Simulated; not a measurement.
# Ta2O5: scans of the energy surface, part 2 of 2

The task, for Ta2O5: compute the harmonic modes and trace the energy along mode 1.

DFT PBEsol, scalar-relativistic, plane waves, PAW. Earlier steps stand in the parts before.

## Step 8: At x = 0.065 Å

Input file input.yaml:

```yaml
crystal:
  lattice:
    - [-2.6203668213, 2.6203668213, 4.7914432318]
    - [2.6203668213, -2.6203668213, 4.7914432318]
    - [2.6203668213, 2.6203668213, -4.7914432318]
  atoms:
    - { symbol: Ta, position: [0.1966381826, 0.1966381826, 0.0] }
    - { symbol: Ta, position: [0.8033618174, 0.8033618174, 0.0] }
    - { symbol: O, position: [0.0, 0.0, 0.0] }
    - { symbol: O, position: [0.4969245514, -0.0095365152, 0.0] }
    - { symbol: O, position: [-0.0095365152, 0.4969245514, 0.0] }
    - { symbol: O, position: [0.0095365152, 0.0095365152, 0.5064610666] }
    - { symbol: O, position: [0.5030754486, 0.5030754486, 0.4935389334] }
basis:
  ecutwfc: 420
kpoints:
  mp_grid: { grid: [8, 8, 8] }
hamiltonian:
  xc: pbesol
scf:
  occupations: { method: gaussian, width: 0.05 }
output:
  forces: true
  stress: true
  eigenvalues: true
```

Launch:

```bash
$ dft run input.yaml --threads 2 --pin off --max-ram 5120MiB --backend cpu --events-out ev --progress --plain --runs-dir out
```

What it wrote, shortened:

```text
[...]
SCF converged after 8 iterations
Free energy (F): -22423.550185 eV
[...]
E sigma→0 (E₀):  -22423.550185 eV
Fermi energy:    5.118956 eV
[...]
--- Forces (eV/Å), atoms counted from 1 ---
  atom   1  Ta     0.00000000    -0.00000000     0.06428167
  atom   2  Ta     0.00000000     0.00000000    -0.06428167
  atom   3  O      0.00000000     0.00000000    -0.00000000
  atom   4  O     -0.03120227     0.03120227    -0.10641700
  atom   5  O      0.03120227    -0.03120227    -0.10641700
  atom   6  O      0.03120227     0.03120227     0.10641700
  atom   7  O     -0.03120227    -0.03120227     0.10641700
[...]
--- Stress (GPa, compression-positive) ---
       -0.346401       0.000000       0.000000
       -0.000000      -0.346401       0.000000
       -0.000000       0.000000      -0.007620
  P = ⅓ Tr σ = -0.2335 GPa (-2.335 kbar)
--- Band table (eV; the first three rows and the last of 59) ---
[...]
```

It took 12 s on 2 threads of Arm Neoverse V2, shared host; peak memory 0.49 GiB.

## Step 9: x = 0.228 Å

Input file input.yaml:

```yaml
crystal:
  lattice:
    - [-2.6203668213, 2.6203668213, 4.7914432318]
    - [2.6203668213, -2.6203668213, 4.7914432318]
    - [2.6203668213, 2.6203668213, -4.7914432318]
  atoms:
    - { symbol: Ta, position: [0.1966381826, 0.1966381826, 0.0] }
    - { symbol: Ta, position: [0.8033618174, 0.8033618174, 0.0] }
    - { symbol: O, position: [0.0, 0.0, 0.0] }
    - { symbol: O, position: [0.48923593, -0.0333778033, 0.0] }
    - { symbol: O, position: [-0.0333778033, 0.48923593, 0.0] }
    - { symbol: O, position: [0.0333778033, 0.0333778033, 0.5226137333] }
    - { symbol: O, position: [0.51076407, 0.51076407, 0.4773862667] }
basis:
  ecutwfc: 420
kpoints:
  mp_grid: { grid: [8, 8, 8] }
hamiltonian:
  xc: pbesol
scf:
  occupations: { method: gaussian, width: 0.05 }
output:
  forces: true
  stress: true
  eigenvalues: true
  write_density: true
  write_potential: true
  elf: true
  volumetric_format: npy
```

Launch:

```bash
$ dft run input.yaml --threads 2 --pin off --max-ram 5120MiB --backend cpu --events-out ev --progress --plain --runs-dir out
```

What it wrote, shortened:

```text
[...]
SCF converged after 8 iterations
Free energy (F): -22423.673327 eV
[...]
E sigma→0 (E₀):  -22423.673327 eV
Fermi energy:    4.973849 eV
[...]
--- Forces (eV/Å), atoms counted from 1 ---
  atom   1  Ta     0.00000000     0.00000000     0.66503774
  atom   2  Ta     0.00000000     0.00000000    -0.66503774
  atom   3  O      0.00000000     0.00000000     0.00000000
  atom   4  O     -0.08989987     0.08989987    -0.16262289
  atom   5  O      0.08989987    -0.08989987    -0.16262289
  atom   6  O      0.08989987     0.08989987     0.16262289
  atom   7  O     -0.08989987    -0.08989987     0.16262289
[...]
--- Stress (GPa, compression-positive) ---
       -3.860606      -0.000000      -0.000000
       -0.000000      -3.860606       0.000000
        0.000000       0.000000      -0.316368
  P = ⅓ Tr σ = -2.6792 GPa (-26.792 kbar)
--- Band table (eV; the first three rows and the last of 59) ---
[...]
```

It took 17 s on 2 threads of Arm Neoverse V2, shared host; peak memory 0.5 GiB.

Axes a, b and c in the maps are those of this run's conventional cell (a, b, c = 5.241, 5.241, 9.583 Å).

Density in a lattice plane of the grid's cell (edges 5.24 and 9.58 Å, at 0.000 of the third edge), which holds Ta and O.

Ten even steps from '0' (0.00 e/Å³) to '9' (7.66 e/Å³):
```
42000000000002
11000000000001
54100000000014
45200000000025
53100000000013
00000000000000
00000000000000
00000000000000
00000000000000
00000000000000
00000000000000
00000000000000
00000000000000
00000000000000
53100000000013
45200000000025
54100000000014
11000000000001
42000000000002
96100000000016
```
Columns run along the first of these edges and rows up along the second, over one cell in 14 and 20 even steps from the bottom left corner. Atoms in the plane (fractional): Ta at (0.00, 0.20), Ta at (0.00, 0.80), O at (0.00, 0.00).

ELF in the same plane.

Ten even steps from ' ' (0.00) to '@' (0.80):
```
@@@@%%==..          ..==%%@@
--::..                  ..::
**%%**..              ..++%%
  **##....          ....##**
@@@@--....          ....--@@
==::......          ......::
    ....              ....  
                            
                            
                            
                            
                            
    ....              ....  
==::......          ......::
@@@@--....          ....--@@
  **##....          ....##**
**%%++..              ..**%%
--::..                  ..::
@@@@%%==..          ..==%%@@
::%%@@**::          ::**@@%%
```
Columns run along the first of these edges and rows up along the second, over one cell in 14 and 20 even steps from the bottom left corner. Atoms in the plane (fractional): Ta at (0.00, 0.20), Ta at (0.00, 0.80), O at (0.00, 0.00).

Both are smooth fields of the valence electrons: close to the nuclei they are not physical.

Maxima of ELF outside the ion cores: 0.84 beside O, off the lines to its neighbours, 0.6 Å from O; 0.83 in the shell around O, 0.6 Å from O.

## Step 10: A run with other settings

input.yaml: that of step 9 with these lines changed.

```diff
@@ -20,10 +20,8 @@
 scf:
-  occupations: { method: gaussian, width: 0.05 }
+  occupations: { method: fermi_dirac, width: 0.3 }
+  n_extra_bands: 0
+  max_iter: 100
 output:
   forces: true
+  eigenvalues: true
   stress: true
-  eigenvalues: true
-  write_density: true
-  write_potential: true
-  elf: true
-  volumetric_format: npy
```

Launch:

```bash
$ dft run input.yaml --threads 2 --pin off --max-ram 5120MiB --backend cpu --events-out ev --progress --plain --runs-dir out
```

What it wrote:

```text
Error: inconsistent input (scf.n_extra_bands, scf.occupations.method): n_bands = 28 leaves no empty band above the 28 bands per channel that the deck's 56 electrons occupy, and the occupations search for the Fermi level (a smearing at a finite width, or tetrahedra): a level found among occupied bands alone can fill a metal as an insulator; raise scf.n_extra_bands until at least 29 bands are solved (omitted, it auto-derives to 38) (see scf.n_extra_bands in the input reference)
```

Wall time 0.13 s (2 threads of Arm Neoverse V2, shared host); peak memory 0.081 GiB.

## Step 11: Diagnosis

Nothing was computed: the input was turned down at the start. The line that matters: «inconsistent input (scf.n_extra_bands, scf.occupations.method): n_bands = 28 leaves no empty band above the 28 bands per channel that the deck's 56 electrons occupy ...»

In the input, scf.occupations.method is fermi_dirac; scf.occupations.width is 0.3; scf.n_extra_bands is 0. The band count leaves no room above the highest filled state.

Remedy: delete scf.n_extra_bands (the default then holds) and set scf.occupations.method to gaussian and scf.occupations.width to 0.05.

## Step 12: Point x = 0.163 Å

Input file input.yaml:

```yaml
crystal:
  lattice:
    - [-2.6203668213, 2.6203668213, 4.7914432318]
    - [2.6203668213, -2.6203668213, 4.7914432318]
    - [2.6203668213, 2.6203668213, -4.7914432318]
  atoms:
    - { symbol: Ta, position: [0.1966381826, 0.1966381826, 0.0] }
    - { symbol: Ta, position: [0.8033618174, 0.8033618174, 0.0] }
    - { symbol: O, position: [0.0, 0.0, 0.0] }
    - { symbol: O, position: [0.4923113786, -0.023841288, 0.0] }
    - { symbol: O, position: [-0.023841288, 0.4923113786, 0.0] }
    - { symbol: O, position: [0.023841288, 0.023841288, 0.5161526666] }
    - { symbol: O, position: [0.5076886214, 0.5076886214, 0.4838473334] }
basis:
  ecutwfc: 420
kpoints:
  mp_grid: { grid: [8, 8, 8] }
hamiltonian:
  xc: pbesol
scf:
  occupations: { method: gaussian, width: 0.05 }
output:
  forces: true
  stress: true
  eigenvalues: true
```

Launch:

```bash
$ dft run input.yaml --threads 2 --pin off --max-ram 5120MiB --backend cpu --events-out ev --progress --plain --runs-dir out
```

What it wrote, shortened:

```text
Warning: RAYON_NUM_THREADS=2 ignored (pool sized by the plan → 2); use --threads N
[...]
[... 4 set-up lines as earlier in the session ...]
[...]
Crystal: 7 atoms, lattice volume = 131.598 Å³
Basis set: ecut = 420 eV, 2553 PW (Γ), exchange–correlation on 90×90×90 points (8 copies of the dense FFT grid, shifted against one another)
Bands: 35, of which v1, the nominal top of the filled ones, is band 28 counted from 1 (27 counted from 0)
[... 2 set-up lines as earlier in the session ...]
k-points: 59 of 512 (time reversal used)
[...]
SCF iter   1: F=—  HF=-22423.659956 eV  |F-HF|=—  |Δ(HF+E_count)|=         —  Δρ=1.42e-2  dr2=2.23e-1  ethr=1.77e-3  ⟨swp⟩=5.8  Hψ=8663  notcnv=0
[...]
SCF iter   8: F=-22423.618293 eV  HF=-22423.618293 eV  |F-HF|=9.65e-9  |Δ(HF+E_count)|=   1.47e-6  Δρ=7.49e-6  dr2=8.42e-8  ethr=1.79e-10  ⟨swp⟩=7.9  Hψ=9884  notcnv=0
[...]
SCF converged after 8 iterations
Free energy (F): -22423.618293 eV
[...]
E sigma→0 (E₀):  -22423.618293 eV
Fermi energy:    5.047039 eV
[...]
--- Forces (eV/Å), atoms counted from 1 ---
  atom   1  Ta     0.00000000    -0.00000000     0.36137495
  atom   2  Ta     0.00000000     0.00000000    -0.36137495
  atom   3  O      0.00000000     0.00000000     0.00000000
  atom   4  O     -0.06993096     0.06993096    -0.19020440
  atom   5  O      0.06993096    -0.06993096    -0.19020440
  atom   6  O      0.06993096     0.06993096     0.19020440
  atom   7  O     -0.06993096    -0.06993096     0.19020440
[...]
--- Stress (GPa, compression-positive) ---
       -2.062025      -0.000000       0.000000
        0.000000      -2.062025       0.000000
        0.000000       0.000000      -0.115322
  P = ⅓ Tr σ = -1.4131 GPa (-14.131 kbar)
--- Band table (eV; the first three rows and the last of 59) ---
[...]
```

Wall time 12 s (2 threads of Arm Neoverse V2, shared host); peak memory 0.49 GiB.

## Step 13: Point x = 0.098 Å

input.yaml: that of step 12 with these lines changed.

```diff
@@ -9,6 +9,6 @@
     - { symbol: O, position: [0.0, 0.0, 0.0] }
-    - { symbol: O, position: [0.4923113786, -0.023841288, 0.0] }
-    - { symbol: O, position: [-0.023841288, 0.4923113786, 0.0] }
-    - { symbol: O, position: [0.023841288, 0.023841288, 0.5161526666] }
-    - { symbol: O, position: [0.5076886214, 0.5076886214, 0.4838473334] }
+    - { symbol: O, position: [0.4953868271, -0.0143047728, 0.0] }
+    - { symbol: O, position: [-0.0143047728, 0.4953868271, 0.0] }
+    - { symbol: O, position: [0.0143047728, 0.0143047728, 0.5096916] }
+    - { symbol: O, position: [0.5046131729, 0.5046131729, 0.4903084] }
 basis:
```

Launch:

```bash
$ dft run input.yaml --threads 2 --pin off --max-ram 5120MiB --backend cpu --events-out ev --progress --plain --runs-dir out
```

What it wrote, shortened:

```text
[...]
SCF converged after 8 iterations
Free energy (F): -22423.568279 eV
[...]
E sigma→0 (E₀):  -22423.568279 eV
Fermi energy:    5.101041 eV
[...]
--- Forces (eV/Å), atoms counted from 1 ---
  atom   1  Ta     0.00000000    -0.00000000     0.13830356
  atom   2  Ta     0.00000000     0.00000000    -0.13830356
  atom   3  O      0.00000000    -0.00000000     0.00000000
  atom   4  O     -0.04542547     0.04542547    -0.14807384
  atom   5  O      0.04542547    -0.04542547    -0.14807384
  atom   6  O      0.04542547     0.04542547     0.14807384
  atom   7  O     -0.04542547    -0.04542547     0.14807384
[...]
--- Stress (GPa, compression-positive) ---
       -0.768479       0.000000       0.000000
        0.000000      -0.768479       0.000000
       -0.000000       0.000000      -0.027193
  P = ⅓ Tr σ = -0.5214 GPa (-5.214 kbar)
--- Band table (eV; the first three rows and the last of 59) ---
[...]
```

Wall time 12 s (2 threads of Arm Neoverse V2, shared host); peak memory 0.49 GiB.

## Step 14: x = 0.033 Å

input.yaml: that of step 13 with these lines changed.

```diff
@@ -9,6 +9,6 @@
     - { symbol: O, position: [0.0, 0.0, 0.0] }
-    - { symbol: O, position: [0.4953868271, -0.0143047728, 0.0] }
-    - { symbol: O, position: [-0.0143047728, 0.4953868271, 0.0] }
-    - { symbol: O, position: [0.0143047728, 0.0143047728, 0.5096916] }
-    - { symbol: O, position: [0.5046131729, 0.5046131729, 0.4903084] }
+    - { symbol: O, position: [0.4984622757, -0.0047682576, 0.0] }
+    - { symbol: O, position: [-0.0047682576, 0.4984622757, 0.0] }
+    - { symbol: O, position: [0.0047682576, 0.0047682576, 0.5032305333] }
+    - { symbol: O, position: [0.5015377243, 0.5015377243, 0.4967694667] }
 basis:
```

Launch:

```bash
$ dft run input.yaml --threads 2 --pin off --max-ram 5120MiB --backend cpu --events-out ev --progress --plain --runs-dir out
```

What it wrote, shortened:

```text
[...]
SCF converged after 8 iterations
Free energy (F): -22423.538722 eV
[...]
E sigma→0 (E₀):  -22423.538722 eV
Fermi energy:    5.129967 eV
[...]
--- Forces (eV/Å), atoms counted from 1 ---
  atom   1  Ta     0.00000000    -0.00000000     0.01872761
  atom   2  Ta     0.00000000     0.00000000    -0.01872761
  atom   3  O      0.00000000    -0.00000000     0.00000000
  atom   4  O     -0.01590545     0.01590545    -0.05560505
  atom   5  O      0.01590545    -0.01590545    -0.05560505
  atom   6  O      0.01590545     0.01590545     0.05560505
  atom   7  O     -0.01590545    -0.01590545     0.05560505
[...]
--- Stress (GPa, compression-positive) ---
       -0.088712       0.000000       0.000000
        0.000000      -0.088712       0.000000
       -0.000000       0.000000       0.002333
  P = ⅓ Tr σ = -0.0584 GPa (-0.584 kbar)
--- Band table (eV; the first three rows and the last of 59) ---
[...]
```

It took 12 s on 2 threads of Arm Neoverse V2, shared host; peak memory 0.49 GiB.

## Step 15: The scan collected

The scan, with free energies counted from the undisturbed cell:

```
 x (Å)  ΔE (meV/cell)  force along the mode (eV/Å)  pressure (GPa)  gap on the mesh (eV)
-0.260         -162.2                       -0.651            -3.4                  1.90
-0.130          -56.8                       -0.779            -0.9                  1.71
 0.000            0.0                        0.000             0.0                  1.64
 0.033           -3.9                        0.240            -0.1                  1.64
 0.065          -15.4                        0.461            -0.2                  1.66
 0.098          -33.5                        0.645            -0.5                  1.68
 0.163          -83.5                        0.853            -1.4                  1.75
 0.195         -111.5                        0.859            -2.0                  1.79
 0.228         -138.5                        0.792            -2.7                  1.84
```

Not run, since symmetry makes them alike: 0.260 repeats -0.260, -0.195 repeats 0.195, 0.130 repeats -0.130, -0.065 repeats 0.065. Energy, pressure and gap are the same there.

## Step 16: Results

What follows sums up all 2 parts.

```
                                                                                                 quantity                                            value
                                                                                                    modes                        21 from 178i to 1038 cm⁻¹
                                                     harmonic wavenumber of the mode (frozen normal mode)                                        178i cm⁻¹
                                  the same from the force at an amplitude of 0.033 Å (frozen normal mode)                                        177i cm⁻¹
                                                                lowest sampled point (frozen normal mode)  162.2 meV/cell below the start, at x = -0.260 Å
step 10, run with occupations.method fermi_dirac, occupations.width 0.3, n_extra_bands 0 (against step 9)                                          refused
```

What this shows: 2 modes are unstable at this geometry, the strongest at 178i cm⁻¹. Frozen normal mode: the force at the smallest amplitude gives 177i cm⁻¹ against 178i cm⁻¹ from the phonon run, so the curve is close to a parabola there. The mode is unstable: the energy falls by 162.2 meV/cell at x = -0.260 Å, the end of the range, so the minimum lies farther out. Cell and other modes are frozen, so the relaxed gain would be larger. The gap on the mesh stays between 1.64 and 1.90 eV. These runs have no spin-orbit coupling; with Ta it would split and shift bands.
